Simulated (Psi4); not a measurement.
# H2 (hydrogen) at MP3/aug-cc-pVTZ

Aim: the vertical electron affinity of H2 (hydrogen) at MP3/aug-cc-pVTZ, from 2 runs. 

Program for the calculation: Psi4 1.11.

9 further runs of the same task are left out: 7 that didn't finish, 2 set aside as unsound or not needed.

**What is known from experiment.**

H₂ is two protons held by a single σ bond made of one electron pair, and its light nuclei make zero-point motion and isotopic mass matter in almost every measured energy. Coulomb explosion imaging of a supersonic jet gives an equilibrium distance of 1.34 a.u., from a Morse fit to the measured potential [9]. This is unusually short against the accepted value of about 1.4 a.u. and is a poor test of a calculated bond length.

The strength of the bond has been measured very precisely in D₂. Laser spectroscopy of a supersonic beam gives an adiabatic ionization energy of 124745.39374 ± 0.00003 cm⁻¹ between rovibrational ground levels, and a thermochemical cycle then gives D₀ = 36748.36228 ± 0.00003 cm⁻¹ for the centroid of the N = 0 level [5]. The static well depth of D₂ is greater than D₀ by the zero-point energy, roughly 0.19 eV. The static adiabatic ionization energy lies above the measured one by roughly 0.09 eV, because the ion is more weakly bound and has less zero-point energy.

Rotation of H₂ appears in the Raman spectrum of para-enriched gas at about 3 bar and room temperature, with lines at 355 (J = 0→2), 586 (1→3), 812 (2→4) and 1032 cm⁻¹ (3→5) [6]. High in the ground-state well, the v = 11 levels of H₂ with J = 1, 3, 4 and 5 lie at 32937.7554 ± 0.0016, 33186.4791 ± 0.0016, 33380.1025 ± 0.0033 and 33615.5371 ± 0.0018 cm⁻¹ above v = 0, J = 0; they were extracted from two-photon EF–X transitions using known EF level energies [7]. They test the anharmonic part of the potential, not a harmonic frequency.

Electronic excitation weakens the bond. In VUV absorption of D₂, the B state has its v = 0 and v = 1 levels (J = 0) at 90633.47 and 91575.79 cm⁻¹ above the ground level, each ± 0.03 cm⁻¹ [4], a much smaller vibrational spacing than in the ground state. The C ¹Πᵤ⁻ level with v = 0, J = 1 lies at 99424.672 ± 0.006 cm⁻¹, an earlier laser value quoted in [4]. The Q(1) line of the D–X (0,0) band of D₂ is at 113162.66 ± 0.06 cm⁻¹ [8].

Electron energy loss shows broader envelopes. Fits averaged over beam energies of 14–25 keV put the main excitation peak at 12.67 ± 0.02 eV in H₂ and 12.80 ± 0.04 eV in D₂, for gas at about 30 K [2]. A fit with three excitation peaks at 18.6 keV, on gas with 96 % D₂, gives 11.793 ± 0.020, 12.730 ± 0.005 and 14.875 ± 0.011 eV [3]. The two D₂ values near 12.8 eV are not the same quantity: the first is the only excitation peak in its fit, the second is one of three.

The closed shell interacts only weakly with rare gases. At room temperature, the second virial coefficient of the deuteron shielding of dilute D₂, after subtraction of an estimated bulk susceptibility term, is −0.55 ± 0.20 in He, 0.27 ± 0.09 in Ne and −3.78 ± 0.62 ppm mL/mol in Ar [1]. The Ne value is a small difference of two large terms and is opposite in sign to the calculated −0.38 ppm mL/mol, so its sign is not secure.

Sources

[1] "Weak intermolecular interactions in gas-phase NMR" (2011, arXiv:1107.5261)
[2] "Electron scattering on hydrogen and deuterium molecules at 14-25 keV by the "Troitsk nu-mass" experiment" (2016, arXiv:1603.04243)
[3] "Precision measurement of the electron energy-loss function in tritium and deuterium gas for the KATRIN experiment" (2021, arXiv:2105.06930)
[4] "VUV Fourier-transform absorption study of the Lyman and Werner bands in D2" (2012, arXiv:1204.3024)
[5] "Improved Ionization and Dissociation Energies of the Deuterium Molecule" (2022, arXiv:2202.00532)
[6] "Reconversion of Parahydrogen Gas in Surfactant-Coated Glass NMR Tubes" (2023, doi:10.3390/molecules28052329)
[7] "Precision measurements and test of molecular theory in highly excited vibrational states of H2 (v = 11)" (2016, doi:10.1007/s00340-016-6570-1)
[8] "VUV Spectroscopic Study of the D^1\Pi State of Molecular Deuterium" (2013, arXiv:1301.0415)
[9] "Determination of the He-He, Ne-Ne, Ar-Ar, and H$_{2}$ interaction potential by wave function imaging" (2018, arXiv:1802.02787)

The runs below aren't set against these values.

### 1 The system as given

The species is H2 (2 atoms), meant as a singlet with charge 0. As SMILES, `[H][H]`. Geometry: relaxed at PBE0-D4/def2-TZVP.

Bond lengths: H1–H2 0.746 Å.

### 2 A single-point energy at MP3/aug-cc-pVTZ

Input file h2.py:

```python
import psi4

psi4.set_memory(1600000000)
psi4.set_num_threads(1)
psi4.set_output_file('h2.out', False)

molecule = psi4.geometry("""
0 1
H      0.319300    -0.099200     0.165500
H     -0.319300     0.099200    -0.165500
symmetry c1
no_reorient
no_com
""")

psi4.set_options({
    'puream': True,
    'e_convergence': 1e-09,
    'd_convergence': 1e-08,
    'scf_type': 'pk',
    'num_frozen_docc': 0,
    'mp_type': 'conv',
})

e = psi4.energy('mp3/aug-cc-pVTZ', molecule=molecule)
print(f'total energy {e:.8f} hartree = {e * 27.211386:.5f} eV')
for k, v in sorted(psi4.core.scalar_variables().items()):
    print(f'{k:45s} {v:18.10f}')
```

Launch:

```
python h2.py
```

h2.out, cut to the lines that bear on the results:

```text
[...]
  Running in c1 symmetry.
[...]
  Nuclear repulsion =    0.709214241018519
[...]
  Multiplicity = 1
[...]
  Nalpha       = 1
  Nbeta        = 1
[...]
    Number of basis functions: 46
[...]
   @RHF iter   1:    -1.12964525823502   -2.92338e-01   1.02464e-03 DIIS/ADIIS
[...]
   @RHF iter   6:    -1.13296013659597   -1.11571e-11   5.96963e-09 DIIS
[...]
    Orbital Energies [Eh]
    ---------------------
    Doubly Occupied:
       1A     -0.592775
    Virtual:
       2A      0.052494     3A      0.053164     4A      0.189773
       5A      0.208736     6A      0.208736     7A      0.284706
       8A      0.297411     9A      0.297411    10A      0.417878
      11A      0.419407    12A      0.738431    13A      0.790996
      14A      0.790996    15A      0.883650    16A      0.883650
      17A      0.902369    18A      0.930869    19A      0.930869
      20A      1.044898    21A      1.047624    22A      1.047624
      23A      1.066667    24A      1.066667    25A      1.522964
[...]
  @RHF Final Energy:    -1.13296013659597
   => Energetics <=
    Nuclear Repulsion Energy =              0.7092142410185192
    One-Electron Energy =                  -2.4987993712823768
    Two-Electron Energy =                   0.6566249936678857
    Total Energy =                         -1.1329601365959721
[...]
 Multipole Moments:
 ------------------------------------------------------------------------------------
     Multipole            Electronic (a.u.)      Nuclear  (a.u.)        Total (a.u.)
 ------------------------------------------------------------------------------------
 L = 1.  Multiply by 2.5417464519 to convert [e a0] to [Debye]
 Dipole X            :          0.0000000            0.0000000            0.0000000
 Dipole Y            :         -0.0000000            0.0000000           -0.0000000
 Dipole Z            :          0.0000000            0.0000000            0.0000000
 Magnitude           :                                                    0.0000000
[...]
	SCS-MP2 Total Energy (a.u.)        :    -1.17137359491349
	SOS-MP2 Total Energy (a.u.)        :    -1.17457471643995
[...]
	SOS-PI-MP2 Total Energy (a.u.)     :    -1.17777583796640
[...]
	MP2 Total Energy (a.u.)            :    -1.16497135186057
[...]
	SCS-MP3 Total Energy (a.u.)        :    -1.17276569742243
[...]
	MP3 Total Energy (a.u.)            :    -1.17053976189632
[...]
```

Run time: 1 s. Hardware: 1 thread of AMD EPYC 9R45 (Zen 5), shared host; peak memory 0.24 GiB.

### 3 The doublet anion, same level

Input file job.dat:

```
memory 1600 mb

molecule geom {
  -1 2
  H
  H 1 r2

  r2 = 0.746146
  symmetry c1
  no_reorient
  no_com
}

set {
  basis aug-cc-pVTZ
  reference uhf
  puream true
  e_convergence 1e-09
  d_convergence 1e-08
  scf_type pk
  num_frozen_docc 0
  maxiter 100
  mp_type conv
}

result, w = energy("mp3", return_wfn=True)
```

Launch:

```
psi4 job.dat job.out -n 1
```

job.out, cut to the lines that bear on the results:

```text
[...]
  Running in c1 symmetry.
[...]
  Nuclear repulsion =    0.709214028715560
[...]
  Multiplicity = 2
[...]
  Nalpha       = 2
  Nbeta        = 1
[...]
    Number of basis functions: 46
[...]
   @UHF iter   1:    -1.06788158554841   -2.30574e-01   1.26486e-03 DIIS/ADIIS
[...]
   @UHF iter   9:    -1.08060815169832   -1.60738e-12   2.84310e-09 DIIS
[...]
   @S^2 Observed:                7.502898591E-01
[...]
  @UHF Final Energy:    -1.08060815169832
   => Energetics <=
    Nuclear Repulsion Energy =              0.7092140287155598
    One-Electron Energy =                  -2.7619777083190939
    Two-Electron Energy =                   0.9721555279052162
    Total Energy =                         -1.0806081516983177
  UHF NO Occupations:
  HONO-1 :    1  A 1.9998551
  HONO-0 :    2  A 1.0000000
[...]
 Multipole Moments:
 ------------------------------------------------------------------------------------
     Multipole            Electronic (a.u.)      Nuclear  (a.u.)        Total (a.u.)
 ------------------------------------------------------------------------------------
 L = 1.  Multiply by 2.5417464519 to convert [e a0] to [Debye]
 Dipole X            :         -0.0000000            0.0000000           -0.0000000
 Dipole Y            :          0.0000000            0.0000000            0.0000000
 Dipole Z            :         -0.0000000            0.0000000           -0.0000000
 Magnitude           :                                                    0.0000000
[...]
	SCS-MP2 Total Energy (a.u.)        :    -1.12040388727777
	SOS-MP2 Total Energy (a.u.)        :    -1.12334435436541
[...]
	SOS-PI-MP2 Total Energy (a.u.)     :    -1.12663175457057
[...]
	MP2 Total Energy (a.u.)            :    -1.11452295310249
[...]
	SCS-MP3 Total Energy (a.u.)        :    -1.12188660470893
[...]
	MP3 Total Energy (a.u.)            :    -1.12045382282713
[...]
```

Wall time 1.3 s (1 thread of AMD EPYC 9R45 (Zen 5), shared host); peak memory 0.24 GiB.

### 4 Summary of results

At MP3/aug-cc-pVTZ:

| quantity | value |
| --- | --- |
| singlet H2: total energy | -1.17054 Eh |
| singlet H2: HOMO energy (Hartree–Fock orbitals) | -16.13 eV |
| singlet H2: LUMO energy (Hartree–Fock orbitals) | 1.43 eV |
| singlet H2: HOMO–LUMO gap (Hartree–Fock orbitals) | 17.56 eV |
| singlet H2: correlation energy | -37.6 mEh |
| doublet anion: total energy | -1.12045 Eh |
| doublet anion: HOMO energy (Hartree–Fock orbitals) (highest over α and β) | 1.42 eV |
| doublet anion: LUMO energy (Hartree–Fock orbitals) (lowest over α and β) | 4.26 eV |
| doublet anion: correlation energy | -39.8 mEh |
| doublet anion: ⟨S²⟩ of the reference determinant | 0.750 |
| vertical electron affinity (to the doublet anion) | -1.363 eV |

What this shows: The anion lies 1.36 eV (132 kJ/mol) above the neutral: the electron isn't bound at this level, and such a value depends on the basis. The HOMO (doublet anion) lies at positive energy, 1.42 eV: the electron is unbound at this level or held by a compact basis; values depend on the basis.
